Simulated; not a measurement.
# SiO2: substituted relatives, part 2 of 4

The structure type of SiO2 is kept and its elements are changed: O → Te. Wanted are volume, gap and formation energy of each.

DFT PBE, scalar-relativistic, plane waves, PAW. Earlier steps stand in the parts before.

### Step 5. A loose first relaxation (SiTe2)

input.yaml reads:

```yaml
crystal:
  lattice:
    - [0.0, 6.4189939878, 10.0143273788]
    - [3.2079844584, 0.0, 10.0143273788]
    - [3.2079844584, 6.4189939878, 0.0]
  atoms:
    - { symbol: Si, position: [0.5631578757, 0.5631578757, 0.9368421243] }
    - { symbol: Si, position: [0.3131578757, 0.3131578757, 0.6868421243] }
    - { symbol: Si, position: [0.6868421243, 0.6868421243, 0.3131578757] }
    - { symbol: Si, position: [0.9368421243, 0.9368421243, 0.5631578757] }
    - { symbol: Te, position: [0.625, 0.125, 0.625] }
    - { symbol: Te, position: [0.625, 0.625, 0.125] }
    - { symbol: Te, position: [0.625, 0.625, 0.625] }
    - { symbol: Te, position: [0.125, 0.625, 0.625] }
    - { symbol: Te, position: [0.1862134379, 0.8137865621, 0.1862134379] }
    - { symbol: Te, position: [0.8137865621, 0.1862134379, 0.8137865621] }
    - { symbol: Te, position: [0.4362134379, 0.0637865621, 0.4362134379] }
    - { symbol: Te, position: [0.0637865621, 0.4362134379, 0.0637865621] }
basis:
  ecutwfc: 420
kpoints:
  mp_grid: { grid: [4, 4, 4] }
hamiltonian:
  xc: pbe
scf:
  occupations: { method: gaussian, width: 0.1 }
output:
  forces: true
  stress: true
  eigenvalues: true
relax:
  adjacent_minimum: "off"
  f_tol: 0.05
  max_steps: 60
  cell: { stress_tol: 0.5 }
```

Command:

```
dft run input.yaml --threads 2 --pin off --max-ram 5120MiB --backend cpu --events-out ev --progress --plain --runs-dir out
```

What it wrote:

```text
Warning: RAYON_NUM_THREADS=2 ignored (pool sized by the plan → 2); use --threads N
[... 9 set-up lines as earlier in the session ...]
Crystal: 12 atoms, lattice volume = 412.431 Å³
Basis set: ecut = 420 eV, 8079 PW (Γ), exchange–correlation on 160×144×96 points (8 copies of the dense FFT grid, shifted against one another)
Bands: 87, of which v1, the nominal top of the filled ones, is band 72 counted from 1 (71 counted from 0)
[... 2 set-up lines as earlier in the session ...]
k-points: 18 of 64
[... 8 set-up lines as earlier in the session ...]
SCF iter   1: F=—  HF=-58364.382907 eV  |F-HF|=—  |Δ(HF+E_count)|=         —  Δρ=3.21e-3  dr2=8.07e-2  ethr=1.77e-3  ⟨swp⟩=8.1  Hψ=7146  notcnv=0  defer=25
preconditioner: auto → LDOS  [metal: Δε(μ)=0.064 eV  Ē_g=9.429 eV  σ=0.100 eV  W_gap=0.32  n_scr=84 (ndim 8)  ℏωp=14.6 eV  f_vac=0.228  D(μ)=1.65/eV (n_scr^D=2)  β→1.0]
SCF iter   2: F=—  HF=-58364.397121 eV  |F-HF|=—  |Δ(HF+E_count)|=   1.42e-2  Δρ=2.02e-3  dr2=4.35e-2  ethr=5.60e-5  ⟨swp⟩=3.2  Hψ=3795  notcnv=0  defer=163
SCF iter   3: F=—  HF=-58364.384064 eV  |F-HF|=—  |Δ(HF+E_count)|=   1.31e-2  Δρ=4.67e-4  dr2=1.84e-3  ethr=3.02e-5  ⟨swp⟩=3.0  Hψ=2793  notcnv=0  defer=163
SCF iter   4: F=—  HF=-58364.383744 eV  |F-HF|=—  |Δ(HF+E_count)|=   3.20e-4  Δρ=1.44e-4  dr2=1.31e-4  ethr=1.28e-6  ⟨swp⟩=2.0  Hψ=2629  notcnv=0  defer=163
SCF iter   5: F=—  HF=-58364.383738 eV  |F-HF|=—  |Δ(HF+E_count)|=   5.62e-6  Δρ=2.63e-5  dr2=3.21e-6  ethr=9.07e-8  ⟨swp⟩=2.0  Hψ=2629  notcnv=0  defer=163
SCF iter   6: F=—  HF=-58364.383734 eV  |F-HF|=—  |Δ(HF+E_count)|=   4.45e-6  Δρ=6.29e-6  dr2=1.75e-7  ethr=2.23e-9  ⟨swp⟩=2.0  Hψ=2033  notcnv=0  defer=146
SCF iter   7: F=-58364.383734 eV  HF=-58364.383734 eV  |F-HF|=4.26e-9  |Δ(HF+E_count)|=   1.89e-7  Δρ=1.21e-6  dr2=6.70e-9  ethr=6.94e-11  ⟨swp⟩=13.3  Hψ=7907  notcnv=0
SCF 1 converged in 7 iterations: F = -58364.383734 eV  dr2 = 6.70e-9
relax step   1: F+E_penalty+E_count = -58364.38373418 eV  Δ(F+E_penalty+E_count) = +0.000e0 eV  max|allowed force component| = 5.686e0 eV/Å  Δτ_max = 0.0000 Å  P = +26.645 GPa  Ω = 412.431 Å³  (7 SCF iters, dr2 threshold 1.00e-7 eV, accepted)
Crystal: 12 atoms, lattice volume = 464.962 Å³
Basis set: ecut = 420 eV, 9055 PW (Γ), exchange–correlation on 160×144×96 points (8 copies of the dense FFT grid, shifted against one another)
Initial density: handed on by an earlier stage of this run
Initial wavefunctions: those handed on with the density
iter 1 solved again at ethr=5.81e-4 eV; its pass at ethr=3.10e-3 eV (dr2=8.36e-1 eV) is discarded
SCF iter   1: F=—  HF=-58374.323466 eV  |F-HF|=—  |Δ(HF+E_count)|=         —  Δρ=9.32e-3  dr2=8.31e-1  ethr=5.81e-4  ⟨swp⟩=2.2  Hψ=8143  notcnv=0
preconditioner: auto → LDOS  [metal: Δε(μ)=0.051 eV  Ē_g=8.815 eV  σ=0.100 eV  W_gap=0.28  n_scr=88 (ndim 8)  ℏωp=13.8 eV  f_vac=0.254  D(μ)=1.59/eV (n_scr^D=2)  β→1.0]
SCF iter   2: F=—  HF=-58374.420403 eV  |F-HF|=—  |Δ(HF+E_count)|=   9.69e-2  Δρ=8.64e-3  dr2=1.18e0  ethr=5.77e-4  ⟨swp⟩=5.3  Hψ=4731  notcnv=0  defer=46
SCF iter   3: F=—  HF=-58374.088089 eV  |F-HF|=—  |Δ(HF+E_count)|=   3.32e-1  Δρ=1.31e-3  dr2=1.00e-2  ethr=5.77e-4  ⟨swp⟩=3.9  Hψ=3220  notcnv=0  defer=146
SCF iter   4: F=—  HF=-58374.086694 eV  |F-HF|=—  |Δ(HF+E_count)|=   1.40e-3  Δρ=4.31e-4  dr2=1.15e-3  ethr=6.96e-6  ⟨swp⟩=2.0  Hψ=2847  notcnv=0  defer=154
SCF iter   5: F=—  HF=-58374.086522 eV  |F-HF|=—  |Δ(HF+E_count)|=   1.72e-4  Δρ=1.09e-4  dr2=8.27e-5  ethr=7.98e-7  ⟨swp⟩=2.0  Hψ=2777  notcnv=0  defer=154
SCF iter   6: F=—  HF=-58374.086536 eV  |F-HF|=—  |Δ(HF+E_count)|=   1.46e-5  Δρ=3.02e-5  dr2=4.26e-6  ethr=5.75e-8  ⟨swp⟩=2.0  Hψ=1934  notcnv=0  defer=154
SCF iter   7: F=-58374.086539 eV  HF=-58374.086539 eV  |F-HF|=5.40e-8  |Δ(HF+E_count)|=   2.60e-6  Δρ=5.48e-6  dr2=1.70e-7  ethr=8.33e-10  ⟨swp⟩=14.3  Hψ=8333  notcnv=0
SCF 2 converged in 7 iterations: F = -58374.086539 eV  dr2 = 1.70e-7
relax step   2: F+E_penalty+E_count = -58374.08653905 eV  Δ(F+E_penalty+E_count) = -9.703e0 eV  max|allowed force component| = 3.102e0 eV/Å  Δτ_max = 0.1887 Å  P = +11.774 GPa  Ω = 464.962 Å³  energy of the carried Pulay correction = -7.174e-3 eV  (7 SCF iters, dr2 threshold 1.20e-6 eV, accepted)
Crystal: 12 atoms, lattice volume = 490.781 Å³
Basis set: ecut = 420 eV, 9591 PW (Γ), exchange–correlation on 160×144×96 points (8 copies of the dense FFT grid, shifted against one another)
iter 1 solved again at ethr=2.00e-4 eV; its pass at ethr=3.10e-3 eV (dr2=2.87e-1 eV) is discarded
SCF iter   1: F=—  HF=-58377.765521 eV  |F-HF|=—  |Δ(HF+E_count)|=         —  Δρ=6.83e-3  dr2=2.88e-1  ethr=2.00e-4  ⟨swp⟩=2.2  Hψ=8282  notcnv=0
preconditioner: auto → LDOS  [metal: Δε(μ)=0.094 eV  Ē_g=8.378 eV  σ=0.100 eV  W_gap=0.47  n_scr=100 (ndim 8)  ℏωp=13.4 eV  f_vac=0.238  D(μ)=2.12/eV (n_scr^D=2)  β→1.0]
SCF iter   2: F=—  HF=-58377.759430 eV  |F-HF|=—  |Δ(HF+E_count)|=   6.09e-3  Δρ=3.46e-3  dr2=2.05e-1  ethr=2.00e-4  ⟨swp⟩=3.2  Hψ=2772  notcnv=0  defer=1
SCF iter   3: F=—  HF=-58377.706207 eV  |F-HF|=—  |Δ(HF+E_count)|=   5.32e-2  Δρ=8.46e-4  dr2=5.66e-3  ethr=1.42e-4  ⟨swp⟩=2.6  Hψ=2369  notcnv=0  defer=104
SCF iter   4: F=—  HF=-58377.705543 eV  |F-HF|=—  |Δ(HF+E_count)|=   6.64e-4  Δρ=3.67e-4  dr2=1.27e-3  ethr=3.93e-6  ⟨swp⟩=2.0  Hψ=2752  notcnv=0  defer=104
SCF iter   5: F=—  HF=-58377.705224 eV  |F-HF|=—  |Δ(HF+E_count)|=   3.19e-4  Δρ=9.90e-5  dr2=1.14e-4  ethr=8.85e-7  ⟨swp⟩=2.0  Hψ=2718  notcnv=0  defer=104
SCF iter   6: F=—  HF=-58377.705212 eV  |F-HF|=—  |Δ(HF+E_count)|=   1.23e-5  Δρ=2.43e-5  dr2=4.07e-6  ethr=7.90e-8  ⟨swp⟩=2.0  Hψ=1855  notcnv=0  defer=104
SCF iter   7: F=-58377.705213 eV  HF=-58377.705213 eV  |F-HF|=5.59e-9  |Δ(HF+E_count)|=   1.16e-6  Δρ=3.84e-6  dr2=9.18e-8  ethr=8.33e-10  ⟨swp⟩=12.7  Hψ=7911  notcnv=0
SCF 3 converged in 7 iterations: F = -58377.705213 eV  dr2 = 9.18e-8
relax step   3: F+E_penalty+E_count = -58377.70521295 eV  Δ(F+E_penalty+E_count) = -3.619e0 eV  max|allowed force component| = 1.192e0 eV/Å  Δτ_max = 0.1945 Å  P = +5.343 GPa  Ω = 490.781 Å³  energy of the carried Pulay correction = -1.040e-2 eV  (7 SCF iters, dr2 threshold 1.20e-6 eV, accepted)
[... from here on, the SCF cycles and remarks between the steps are left out ...]
relax step   4: F+E_penalty+E_count = -58378.86883829 eV  Δ(F+E_penalty+E_count) = -1.164e0 eV  max|allowed force component| = 5.488e-1 eV/Å  Δτ_max = 0.1080 Å  P = +1.475 GPa  Ω = 517.381 Å³  energy of the carried Pulay correction = -1.353e-2 eV  (6 SCF iters, dr2 threshold 1.20e-6 eV, accepted)
relax step   5: F+E_penalty+E_count = -58379.09259710 eV  Δ(F+E_penalty+E_count) = -2.238e-1 eV  max|allowed force component| = 1.711e-1 eV/Å  Δτ_max = 0.0629 Å  P = +0.375 GPa  Ω = 537.878 Å³  energy of the carried Pulay correction = -1.583e-2 eV  (6 SCF iters, dr2 threshold 1.20e-6 eV, accepted)
relax step   6: F+E_penalty+E_count = -58379.10804915 eV  Δ(F+E_penalty+E_count) = -1.545e-2 eV  max|allowed force component| = 4.219e-2 eV/Å  Δτ_max = 0.0261 Å  P = -0.086 GPa  Ω = 544.106 Å³  energy of the carried Pulay correction = -1.651e-2 eV  (5 SCF iters, dr2 threshold 1.20e-6 eV, accepted)
relax step   7: F+E_penalty+E_count = -58379.21474317 eV  Δ(F+E_penalty+E_count) = -1.067e-1 eV  max|allowed force component| = 4.356e-2 eV/Å  Δτ_max = 0.0000 Å  P = +0.245 GPa  Ω = 544.106 Å³  stress off target by 6.87e-1 GPa  SCF on the basis re-selected at this cell (its energy is not comparable with the rows above)  (6 SCF iters)
relax step   8: F+E_penalty+E_count = -58379.25605750 eV  Δ(F+E_penalty+E_count) = -4.131e-2 eV  max|allowed force component| = 6.609e-3 eV/Å  Δτ_max = 0.0277 Å  P = +0.340 GPa  Ω = 542.132 Å³  energy of the carried Pulay correction = +1.392e-4 eV  (5 SCF iters, dr2 threshold 1.18e-6 eV, accepted)
relax step   9: F+E_penalty+E_count = -58379.27446146 eV  Δ(F+E_penalty+E_count) = -1.840e-2 eV  max|allowed force component| = 6.965e-2 eV/Å  Δτ_max = 0.0668 Å  P = -0.000 GPa  Ω = 557.840 Å³  energy of the carried Pulay correction = -1.354e-3 eV  (6 SCF iters, dr2 threshold 7.95e-7 eV, accepted)
relax step  10: F+E_penalty+E_count = -58379.28042500 eV  Δ(F+E_penalty+E_count) = -5.964e-3 eV  max|allowed force component| = 6.014e-3 eV/Å  Δτ_max = 0.0205 Å  P = -0.017 GPa  Ω = 553.351 Å³  energy of the carried Pulay correction = -9.249e-4 eV  (5 SCF iters, dr2 threshold 3.03e-7 eV, accepted)
iter 1 solved again at ethr=9.82e-7 eV; its pass at ethr=3.10e-3 eV (dr2=1.41e-3 eV) is discarded
SCF iter   1: F=—  HF=-58379.269413 eV  |F-HF|=—  |Δ(HF+E_count)|=         —  Δρ=1.87e-4  dr2=5.24e-6  ethr=9.82e-7  ⟨swp⟩=3.0  Hψ=10267  notcnv=0
preconditioner: auto → LDOS  [metal: Δε(μ)=0.028 eV  Ē_g=7.796 eV  σ=0.100 eV  W_gap=0.16  n_scr=104 (ndim 8)  ℏωp=12.6 eV  f_vac=0.254  D(μ)=5.43/eV (n_scr^D=18)  β→1.0]
SCF iter   2: F=—  HF=-58379.281687 eV  |F-HF|=—  |Δ(HF+E_count)|=   1.23e-2  Δρ=7.81e-6  dr2=5.72e-7  ethr=3.64e-9  ⟨swp⟩=3.2  Hψ=3260  notcnv=0
SCF iter   3: F=—  HF=-58379.281688 eV  |F-HF|=—  |Δ(HF+E_count)|=   1.26e-6  Δρ=2.61e-6  dr2=5.26e-8  ethr=3.97e-10  ⟨swp⟩=2.4  Hψ=2960  notcnv=0
SCF iter   4: F=—  HF=-58379.281689 eV  |F-HF|=—  |Δ(HF+E_count)|=   7.22e-7  Δρ=1.55e-6  dr2=2.57e-8  ethr=8.33e-12  ⟨swp⟩=9.6  Hψ=7094  notcnv=0
SCF iter   5: F=-58379.281689 eV  HF=-58379.281689 eV  |F-HF|=1.08e-9  |Δ(HF+E_count)|=   4.02e-9  Δρ=4.04e-7  dr2=1.59e-9  ethr=8.33e-12  ⟨swp⟩=3.0  Hψ=5501  notcnv=0
SCF 11 converged in 5 iterations: F = -58379.281689 eV  dr2 = 1.59e-9
relax step  11: F+E_penalty+E_count = -58379.28168874 eV  Δ(F+E_penalty+E_count) = -1.264e-3 eV  max|allowed force component| = 6.031e-3 eV/Å  Δτ_max = 0.0000 Å  P = -0.018 GPa  Ω = 553.351 Å³  stress off target by 2.07e-2 GPa  SCF on the basis re-selected at this cell (its energy is not comparable with the rows above)  (5 SCF iters)
basis re-selected at this cell: Δ(F+E_penalty+E_count) = -1.264e-3 eV, ΔP = -0.001 GPa vs the last step (what re-selecting the basis moved, of the pressure what is left beyond the Pulay correction that the steps carried, after the strain that the cell walked since its last selection, with what the two solves' SCF thresholds leave and, on support functions, any second-order correction that the steps lacked; it is no measure of the basis error at this ecutwfc). This SCF's stress stands 2.07e-2 GPa from its target on what of the cell is left free (relax.cell.stress_tol is 5.00e-1 GPa) and its largest allowed force component is 6.03e-3 eV/Å (relax.f_tol is 5.00e-2 eV/Å): within both
SCF converged after 5 iterations
Free energy (F): -58379.281689 eV
Harris-Foulkes:  -58379.281689 eV  (|F-HF|=1.08e-9)
Internal energy: -58379.254536 eV  (E = F + TS)
E sigma→0 (E₀):  -58379.268112 eV
Entropy (-TS):   -0.027153 eV (-2.263 meV/atom)
Fermi energy:    2.903064 eV
--- Per-component energies (eV) ---
  E_band       = -2800.999410
  E_kinetic    = 1594.171805
  E_local      = -15552.984856  (includes V_loc(G=0)·N_el)
  E_nonlocal   = -2379.181661
  E_hartree    = 8797.696509
  E_xc         = -1206.548695
  E_vxc        = -1007.886436  (∫ρ·V_xc dr)
  E_paw        = -39349.237339  (= ΣΔE_a)
  E_vpaw       = -3050.509475  (= ΣTr[D̂ρ^β])
  E_aug_tail   = -0.001486  (compensation charges beyond the density's cutoff)
  E_ewald      = -10283.168813
  E_smearing   = -0.027153  (= −TS)
  E_closure    = 0.000000  (closes the sum)
  Σ components = -58379.281689   (vs F -58379.281689, Δ=0.00e0)
--- Forces (eV/Å), atoms counted from 1 ---
  atom   1  Si     0.00000000    -0.00000000     0.00011800
  atom   2  Si    -0.00000000     0.00000000     0.00011800
  atom   3  Si    -0.00000000     0.00000000    -0.00011800
  atom   4  Si     0.00000000    -0.00000000    -0.00011800
  atom   5  Te     0.00000000     0.00000000    -0.00000000
  atom   6  Te     0.00000000     0.00000000    -0.00000000
  atom   7  Te     0.00000000     0.00000000     0.00000000
  atom   8  Te     0.00000000    -0.00000000     0.00000000
  atom   9  Te     0.00000000     0.00603099    -0.00000000
  atom  10  Te     0.00000000    -0.00603099    -0.00000000
  atom  11  Te    -0.00000000     0.00603099     0.00000000
  atom  12  Te    -0.00000000    -0.00603099     0.00000000
  max |Σ_I F_I| component: 8.89e-18 eV/Å
--- Stress (GPa, compression-positive) ---
       -0.018008       0.000000      -0.000000
        0.000000      -0.016630      -0.000000
       -0.000000      -0.000000      -0.020657
  P = ⅓ Tr σ = -0.0184 GPa (-0.184 kbar)
--- Band table (eV; the first three rows and the last of 18) ---
  k-point 0: bands = ["-33.7816", "-33.7816", "-33.7815", "-33.7815", "-33.7786", "-33.7786", "-33.7776", "-33.7776", "-33.6379", "-33.6379", "-33.6376", "-33.6376", "-33.5560", "-33.5560", "-33.5556", "-33.5556", "-33.5363", "-33.5363", "-33.5362", "-33.5362", "-33.3277", "-33.3277", "-33.3264", "-33.3264", "-33.2631", "-33.2630", "-33.2627", "-33.2626", "-33.2218", "-33.2218", "-33.2215", "-33.2215", "-33.0819", "-33.0819", "-33.0818", "-33.0818", "-33.0799", "-33.0799", "-33.0799", "-33.0799", "-9.4172", "-8.9270", "-8.4764", "-8.2114", "-7.9908", "-7.5661", "-7.2929", "-7.2808", "-5.9470", "-4.1250", "-3.4954", "-2.2564", "-2.1338", "-1.4311", "-0.9321", "-0.6469", "-0.3327", "-0.2838", "0.4870", "0.5622", "0.9154", "1.1980", "1.4357", "1.5950", "1.7402", "1.8687", "2.0107", "2.1260", "2.1920", "2.4491", "2.5839", "2.6600", "2.6679", "3.0254", "4.0029", "4.8761", "4.9154", "5.6332", "5.6667", "5.8172", "5.8767", "6.4670", "7.1098", "7.3221", "7.5331", "7.6108", "8.0564"]
  k-point 1: bands = ["-33.7816", "-33.7816", "-33.7816", "-33.7815", "-33.7784", "-33.7784", "-33.7778", "-33.7778", "-33.6378", "-33.6378", "-33.6377", "-33.6377", "-33.5559", "-33.5559", "-33.5556", "-33.5556", "-33.5363", "-33.5363", "-33.5362", "-33.5362", "-33.3277", "-33.3275", "-33.3266", "-33.3264", "-33.2631", "-33.2630", "-33.2627", "-33.2627", "-33.2218", "-33.2218", "-33.2216", "-33.2215", "-33.0819", "-33.0818", "-33.0818", "-33.0818", "-33.0799", "-33.0799", "-33.0799", "-33.0799", "-9.2784", "-8.9341", "-8.6482", "-8.2629", "-7.7829", "-7.6511", "-7.4741", "-7.3700", "-5.3470", "-4.4561", "-3.6913", "-2.6380", "-1.7744", "-1.0529", "-0.8001", "-0.6017", "-0.3577", "-0.3009", "0.1619", "0.2507", "0.9901", "1.2132", "1.5487", "1.6837", "1.7533", "1.8818", "1.9096", "2.0479", "2.2032", "2.3944", "2.4494", "2.5725", "3.1466", "3.3798", "4.0727", "4.2321", "5.3736", "5.4163", "5.7987", "6.0282", "6.3104", "6.8101", "6.9506", "7.0120", "7.4160", "7.4362", "7.5896"]
  k-point 2: bands = ["-33.7816", "-33.7816", "-33.7816", "-33.7815", "-33.7781", "-33.7781", "-33.7781", "-33.7781", "-33.6377", "-33.6377", "-33.6377", "-33.6377", "-33.5558", "-33.5558", "-33.5558", "-33.5558", "-33.5363", "-33.5363", "-33.5362", "-33.5362", "-33.3277", "-33.3271", "-33.3271", "-33.3264", "-33.2631", "-33.2629", "-33.2629", "-33.2627", "-33.2218", "-33.2217", "-33.2217", "-33.2215", "-33.0819", "-33.0818", "-33.0818", "-33.0818", "-33.0799", "-33.0799", "-33.0799", "-33.0799", "-9.0507", "-8.8432", "-8.8390", "-8.5505", "-7.7743", "-7.5574", "-7.5488", "-7.3184", "-5.0648", "-4.2081", "-4.1807", "-2.9289", "-1.6216", "-0.8132", "-0.5990", "-0.4549", "-0.3204", "-0.2370", "-0.0571", "-0.0393", "0.8648", "1.0718", "1.3671", "1.6785", "1.7365", "1.9000", "2.0924", "2.1507", "2.2565", "2.3044", "2.5801", "2.9475", "3.0737", "3.3557", "4.0255", "4.3871", "5.4008", "5.4256", "5.9497", "5.9718", "6.3067", "6.7225", "6.9292", "7.1954", "7.2555", "7.5467", "7.7456"]
  k-point 17: bands = ["-33.7816", "-33.7816", "-33.7816", "-33.7816", "-33.7786", "-33.7786", "-33.7776", "-33.7776", "-33.6379", "-33.6379", "-33.6376", "-33.6376", "-33.5560", "-33.5560", "-33.5556", "-33.5556", "-33.5363", "-33.5363", "-33.5362", "-33.5362", "-33.3277", "-33.3277", "-33.3264", "-33.3264", "-33.2631", "-33.2631", "-33.2627", "-33.2627", "-33.2218", "-33.2218", "-33.2215", "-33.2215", "-33.0819", "-33.0819", "-33.0818", "-33.0818", "-33.0799", "-33.0799", "-33.0799", "-33.0799", "-9.2523", "-9.2523", "-8.1223", "-8.1223", "-7.8928", "-7.8928", "-7.4031", "-7.4031", "-5.1446", "-5.1446", "-2.6545", "-2.6545", "-1.9349", "-1.9349", "-0.5829", "-0.5829", "-0.3737", "-0.3737", "0.6281", "0.6281", "1.1825", "1.1825", "1.3519", "1.3519", "1.7674", "1.7674", "1.8281", "1.8281", "2.2560", "2.2560", "2.5279", "2.5279", "3.1627", "3.1627", "4.4981", "4.4981", "5.2215", "5.2215", "5.6037", "5.6037", "6.6934", "6.6934", "7.1440", "7.1440", "7.1817", "7.1817", "8.0568"]
--- Relaxed structure (9 steps of the walk, 9 accepted, 2 SCFs on fresh bases) ---
  F+E_penalty+E_count = -58379.28168874 eV   max|allowed force component| = 6.031e-3 eV/Å   (the final SCF, on the basis selected at the relaxed cell)
  cell:  # Å, volume = 553.3515 Å³
    - [-3.431961375462479e-17, 8.104615955515618, 10.250600301972382]
    - [3.330345900520615, 1.6844171208536265e-33, 10.250600301972382]
    - [3.330345900520615, 8.104615955515618, -1.0993927338165368e-17]
  atoms:
    - { symbol: Si, position: [0.5595396448508351, 0.5595396448508351, 0.9404603551491649] }
    - { symbol: Si, position: [0.3095396448508351, 0.3095396448508349, 0.690460355149165] }
    - { symbol: Si, position: [0.6904603551491653, 0.690460355149165, 0.30953964485083485] }
    - { symbol: Si, position: [0.9404603551491652, 0.9404603551491652, 0.5595396448508348] }
    - { symbol: Te, position: [0.6250000000000002, 0.12499999999999994, 0.625] }
    - { symbol: Te, position: [0.625, 0.625, 0.125] }
    - { symbol: Te, position: [0.625, 0.625, 0.6250000000000002] }
    - { symbol: Te, position: [0.12499999999999994, 0.6250000000000002, 0.625] }
    - { symbol: Te, position: [0.15824851369619586, 0.8417514863038044, 0.15824851369619586] }
    - { symbol: Te, position: [0.8417514863038043, 0.15824851369619597, 0.8417514863038041] }
    - { symbol: Te, position: [0.40824851369619586, 0.09175148630380425, 0.4082485136961959] }
    - { symbol: Te, position: [0.0917514863038042, 0.4082485136961959, 0.0917514863038042] }
```

Run time: 6.2 min. Hardware: 2 threads of Arm Neoverse V1, shared host; peak memory 1.4 GiB.

Step by step:

| step | E - E(step 1) (eV/cell) | largest force component (eV/Å) | pressure (GPa) | volume (Å³) |
| --- | --- | --- | --- | --- |
| 1 | 0.0000 | 5.6857 | 26.64 | 412.43 |
| 2 | -9.7028 | 3.1024 | 11.77 | 464.96 |
| 3 | -13.3215 | 1.1920 | 5.34 | 490.78 |
| 4 | -14.4851 | 0.5488 | 1.47 | 517.38 |
| 5 | -14.7089 | 0.1711 | 0.37 | 537.88 |
| 6 | -14.7243 | 0.0422 | -0.09 | 544.11 |
| 7 | -14.8310 | 0.0436 | 0.25 | 544.11 |
| 8 | -14.8723 | 0.0066 | 0.34 | 542.13 |
| 9 | -14.8907 | 0.0696 | 0.00 | 557.84 |
| 10 | -14.8967 | 0.0060 | -0.02 | 553.35 |
| 11 | -14.8980 | 0.0060 | -0.02 | 553.35 |

Step 1 is the start. Steps 7, 11 each repeat the geometry before them on a plane-wave basis chosen anew, so the energy can jump there without any move.

|  | before | after | change |
| --- | --- | --- | --- |
| a (Å) | 11.895 | 13.068 | +9.9 % |
| b (Å) | 10.516 | 10.778 | +2.5 % |
| c (Å) | 7.176 | 8.762 | +22.1 % |
| α (°) | 82.16 | 83.26 | +1.3 % |
| β (°) | 61.14 | 54.99 | -10.0 % |
| γ (°) | 36.70 | 41.75 | +13.8 % |
| volume (Å³/atom) | 34.37 | 46.11 | +34.2 % |
| shortest distance (Å) | 2.180 | 2.545 | +16.7 % |
| space group (0.01 Å) | Fddd | Fddd | same |

The run keeps the 8 symmetry operations of the start, so it could not have lowered the symmetry.

(Continued in part 3 of 4.)
